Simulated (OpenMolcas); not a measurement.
# Mn⁴⁺ among point charges: CASSCF and CASPT2 levels and susceptibility, part 2 of 2

Aim: the splitting of the states of Mn⁴⁺ in the field of 6 point charges, its lowest levels with spin-orbit coupling and its magnetic susceptibility.

OpenMolcas 26.06; ANO-RCC-VDZP, DKH2, active space 3 electrons in 5 orbitals (3d), orbitals: per spin and parity. Surroundings: 6 point charges of -1.5 e arranged as a trigonal antiprism (D3d), 1.8 Å from the ion, with a polar angle of 49.3° against the regular 54.74°. Earlier steps stand in the parts before.

## 6. CASPT2: IPEA 0.25, imaginary shift 0.1 (closed shells correlated: 3s 3p)

Input file a.inp:

```
>>> COPY JOB001 $Project.JobIph
&CASPT2
Multistate=10 1 2 3 4 5 6 7 8 9 10
NoMult
Frozen=2 3
IPEA=0.25
Imaginary=0.1
MaxIter=60
WThr=0.0 0.3 0.05
PrWF=0.5
NoMix
>>> COPY JOB002 $Project.JobIph
&CASPT2
Multistate=40 1 2 3 4 5 6 7 8 9 10 11 12 13 14 15 16 17 18 19 20 21 22
23 24 25 26 27 28 29 30 31 32 33 34 35 36 37 38 39 40
NoMult
Frozen=2 3
IPEA=0.25
Imaginary=0.1
MaxIter=60
WThr=0.0 0.3 0.05
PrWF=0.5
NoMix
```

The log of the run:

```text
Orbital specifications:
      -----------------------

      Symmetry species                           1   2
                                                ag  au
      Frozen orbitals                            2   3
      Inactive orbitals                          1   3
      Active orbitals                            5   0
      Secondary orbitals                         7  13
      Deleted orbitals                           0   0
      Number of basis functions                 15  19
Type of calculation                        SS-CASPT2
      Fock operator                              state-specific
      IPEA shift                                 0.25
      Real shift                                 0.00
      Imaginary shift                            0.10
      The input orbitals will be transformed to quasi-canonical
Reference energy:       -1164.1571431614
      E2 (Non-variational):      -0.2288680402
      Shift correction:          -0.0000539914
      E2 (Variational):          -0.2289220316
      Total energy:           -1164.3860651930
      Residual norm:              0.0000001765
      Reference weight:           0.96750
      Contributions to the CASPT2 correlation energy
      Active & Virtual Only:         -0.0120466419
      One Inactive Excited:          -0.0999952112
      Two Inactive Excited:          -0.1168261871
Reference energy:       -1164.1443198518
      E2 (Non-variational):      -0.2308708609
      Shift correction:          -0.0000561706
      E2 (Variational):          -0.2309270315
      Total energy:           -1164.3752468833
      Residual norm:              0.0000002581
      Reference weight:           0.96680
      Contributions to the CASPT2 correlation energy
      Active & Virtual Only:         -0.0121791403
      One Inactive Excited:          -0.1009070385
      Two Inactive Excited:          -0.1177846821
::    CASPT2 Root  1     Total energy:  -1164.38606519
::    CASPT2 Root  2     Total energy:  -1164.37524688
::    CASPT2 Root  3     Total energy:  -1164.37517458
::    CASPT2 Root  4     Total energy:  -1164.36870169
::    CASPT2 Root  5     Total energy:  -1164.36012954
::    CASPT2 Root  6     Total energy:  -1164.35750249
::    CASPT2 Root  7     Total energy:  -1164.35744681
::    CASPT2 Root  8     Total energy:  -1164.29700062
::    CASPT2 Root  9     Total energy:  -1164.29712863
::    CASPT2 Root 10     Total energy:  -1164.27370461
Orbital specifications:
      -----------------------

      Symmetry species                           1   2
                                                ag  au
      Frozen orbitals                            2   3
      Inactive orbitals                          1   3
      Active orbitals                            5   0
      Secondary orbitals                         7  13
      Deleted orbitals                           0   0
      Number of basis functions                 15  19
Type of calculation                        SS-CASPT2
      Fock operator                              state-specific
      IPEA shift                                 0.25
      Real shift                                 0.00
      Imaginary shift                            0.10
      The input orbitals will be transformed to quasi-canonical
Reference energy:       -1164.0577906191
      E2 (Non-variational):      -0.2377131894
      Shift correction:          -0.0000626283
      E2 (Variational):          -0.2377758177
      Total energy:           -1164.2955664369
      Residual norm:              0.0000001476
      Reference weight:           0.96518
      Contributions to the CASPT2 correlation energy
      Active & Virtual Only:         -0.0139276794
      One Inactive Excited:          -0.1054812013
      Two Inactive Excited:          -0.1183043087
Reference energy:       -1164.0577906191
      E2 (Non-variational):      -0.2378549747
      Shift correction:          -0.0000626590
      E2 (Variational):          -0.2379176337
      Total energy:           -1164.2957082529
      Residual norm:              0.0000001489
      Reference weight:           0.96515
      Contributions to the CASPT2 correlation energy
      Active & Virtual Only:         -0.0138858498
      One Inactive Excited:          -0.1054730766
      Two Inactive Excited:          -0.1184960483
::    CASPT2 Root  1     Total energy:  -1164.29556644
::    CASPT2 Root  2     Total energy:  -1164.29570825
::    CASPT2 Root  3     Total energy:  -1164.29031125
::    CASPT2 Root  4     Total energy:  -1164.29038022
::    CASPT2 Root  5     Total energy:  -1164.29149718
::    CASPT2 Root  6     Total energy:  -1164.29027931
::    CASPT2 Root  7     Total energy:  -1164.28529493
::    CASPT2 Root  8     Total energy:  -1164.28279082
::    CASPT2 Root  9     Total energy:  -1164.28286248
::    CASPT2 Root 10     Total energy:  -1164.26935681
::    CASPT2 Root 11     Total energy:  -1164.26315022
::    CASPT2 Root 12     Total energy:  -1164.26315510
::    CASPT2 Root 13     Total energy:  -1164.26451566
::    CASPT2 Root 14     Total energy:  -1164.26458407
::    CASPT2 Root 15     Total energy:  -1164.25866151
::    CASPT2 Root 16     Total energy:  -1164.25147643
::    CASPT2 Root 17     Total energy:  -1164.25139740
::    CASPT2 Root 18     Total energy:  -1164.24962280
::    CASPT2 Root 19     Total energy:  -1164.25003240
::    CASPT2 Root 20     Total energy:  -1164.25000605
::    CASPT2 Root 21     Total energy:  -1164.24510140
::    CASPT2 Root 22     Total energy:  -1164.24507089
::    CASPT2 Root 23     Total energy:  -1164.24871332
::    CASPT2 Root 24     Total energy:  -1164.23513436
::    CASPT2 Root 25     Total energy:  -1164.24531658
::    CASPT2 Root 26     Total energy:  -1164.24521747
::    CASPT2 Root 27     Total energy:  -1164.23319698
::    CASPT2 Root 28     Total energy:  -1164.23328395
::    CASPT2 Root 29     Total energy:  -1164.18229638
::    CASPT2 Root 30     Total energy:  -1164.18218369
```

Time for this run: 2.1 s (1 thread, shared host).

SS-CASPT2: lowest energy less the reference's lowest, -0.2289 hartree; reference weights 0.960 to 0.968.

Spin-free states, with their symmetry labels:

```
state  degeneracy  E (cm-1)  free-ion L (%)
  4A2           1         0          F (99)
   4E           2      2382          F (99)
  4A1           1      3811         F (100)
  4A2           1      5692          F (99)
   4E           2      6275         F (100)
   4E           2     19533          P (99)
   2E           2     19847          G (82)
  2A2           1     20755          G (91)
   2E           2     21008          G (82)
  2A1           1     21023          G (98)
  2A1           1     22117          G (87)
   2E           2     22658          G (97)
  4A2           1     24660          P (98)
  2A2           1     25615          P (61)
   2E           2     26670          H (50)
   2E           2     26976          H (82)
  2A1           1     27962          H (73)
   2E           2     29547          H (77)
   2E           2     29859          P (52)
  2A2           1     29946          H (70)
  2A1           1     30145          D (69)
   2E           2     30902          D (71)
   2E           2     30941          H (77)
  2A2           1     33125          H (88)
```

With spin-orbit coupling:

| E (cm-1) | Degeneracy | Label | 2S+1 | g |
| --- | --- | --- | --- | --- |
| 0 | 2 | E1/2 | 4 | 1.84 2.87 2.87 |
| 67 | 2 | E3/2 | 4 | 0.00 0.00 5.46 |
| 2400 | 2 | E1/2 | 4 | 2.75 2.75 3.14 |
| 2540 | 2 | E1/2 | 4 | 0.38 3.51 3.51 |
| 2580 | 2 | E3/2 | 4 | 0.00 0.00 3.44 |
| 2650 | 2 | E1/2 | 4 | 0.29 0.29 6.86 |
| 3800 | 2 | E3/2 | 4 | 0.00 0.00 3.67 |
| 3920 | 2 | E1/2 | 4 | 1.10 3.68 3.68 |
| 5740 | 2 | E1/2 | 4 | 2.84 2.86 2.86 |
| 5930 | 2 | E3/2 | 4 | 0.00 0.00 7.71 |
| 6120 | 2 | E1/2 | 4 | 0.08 0.08 2.72 |
| 6460 | 2 | E3/2 | 4 | 0.00 0.00 0.61 |
| 6670 | 2 | E1/2 | 4 | 1.17 1.17 4.20 |
| 6870 | 2 | E1/2 | 4 | 1.99 1.99 8.48 |
| 19420 | 2 | E1/2 | 4 | 1.17 1.17 3.88 |
| 19560 | 2 | E1/2 | 4 | 0.14 1.04 1.04 |
| 19720 | 2 | E3/2 | 4 | 0.00 0.00 4.02 |
| 19810 | 2 | E1/2 | 2 | 0.48 0.48 4.45 |
| 19900 | 2 | E1/2 | 4 | 0.00 0.00 7.66 |
| 20010 | 2 | E3/2 | 2 | 0.00 0.00 8.26 |
| 20770 | 2 | E1/2 | 2 | 0.65 0.65 3.68 |
| 21130 | 2 | E3/2 | 2 | 0.00 0.00 2.41 |
| 21140 | 2 | E1/2 | 2 | 2.47 3.87 3.87 |
| 21530 | 2 | E1/2 | 2 | 0.28 4.01 4.01 |

Powder χT (cm³ K/mol): 0.64 at 2 K, 0.66 at 5 K, 0.70 at 10 K, 0.79 at 20 K, 0.99 at 50 K, 1.13 at 100 K, 1.20 at 150 K, 1.26 at 200 K, 1.30 at 250 K, 1.35 at 300 K.

## 7. The methods side by side

A. CASSCF
B. SS-CASPT2, IPEA 0.25, imaginary shift 0.1 (closed shells correlated: 3s 3p)

```
method  ground state  first state of that spin (cm-1)  first gap with spin-orbit (cm-1)  χT at 300 K
     A           4A2                          4E 2814                              57.5         1.41
     B           4A2                          4E 2382                              67.3         1.35
```

## 8. What came out

The summary covers parts 1 to 2.

```
                                            quantity                                                                        value
                                              method  SS-CASPT2, IPEA 0.25, imaginary shift 0.1 (closed shells correlated: 3s 3p)
                              spin-free ground state                                              4A2, 1-fold in its orbital part
first state of the same spin within the active space                                                              4E at 2380 cm⁻¹
                                        lowest level                                            2-fold E1/2, g = 1.84, 2.87, 2.87
                                          next level                                                                    67.3 cm⁻¹
                                         χT at 300 K                                                               1.35 cm³ K/mol
                           effective moment at 300 K                                                                      3.28 μB
```

Cost by method:

```
                                              method  time of its own steps  time with the reference
                                           A. CASSCF                    7 s                      7 s
B. SS-CASPT2, IPEA 0.25, imaginary shift 0.1, +3s 3p                  2.1 s                    9.1 s
```

Times are of one thread on a shared host.

The spin-free ground state (4A2) comes to 99 % from free-ion F terms and keeps the highest spin of the shell. χT at 300 K is 1.35, against 1.88 cm³ K/mol for the spin alone, so spin-orbit coupling lowers it. CASPT2 does not keep the components of a term degenerate, and the means are used. The field of point charges can differ much from that of real complexes. Point charges carry no covalency, so the field is a model and not that of real ligands.

Run times: of two timed runs behind this, the shorter needed 2.1 s of wall time and the longer 7 s, on one thread (processor not recorded).
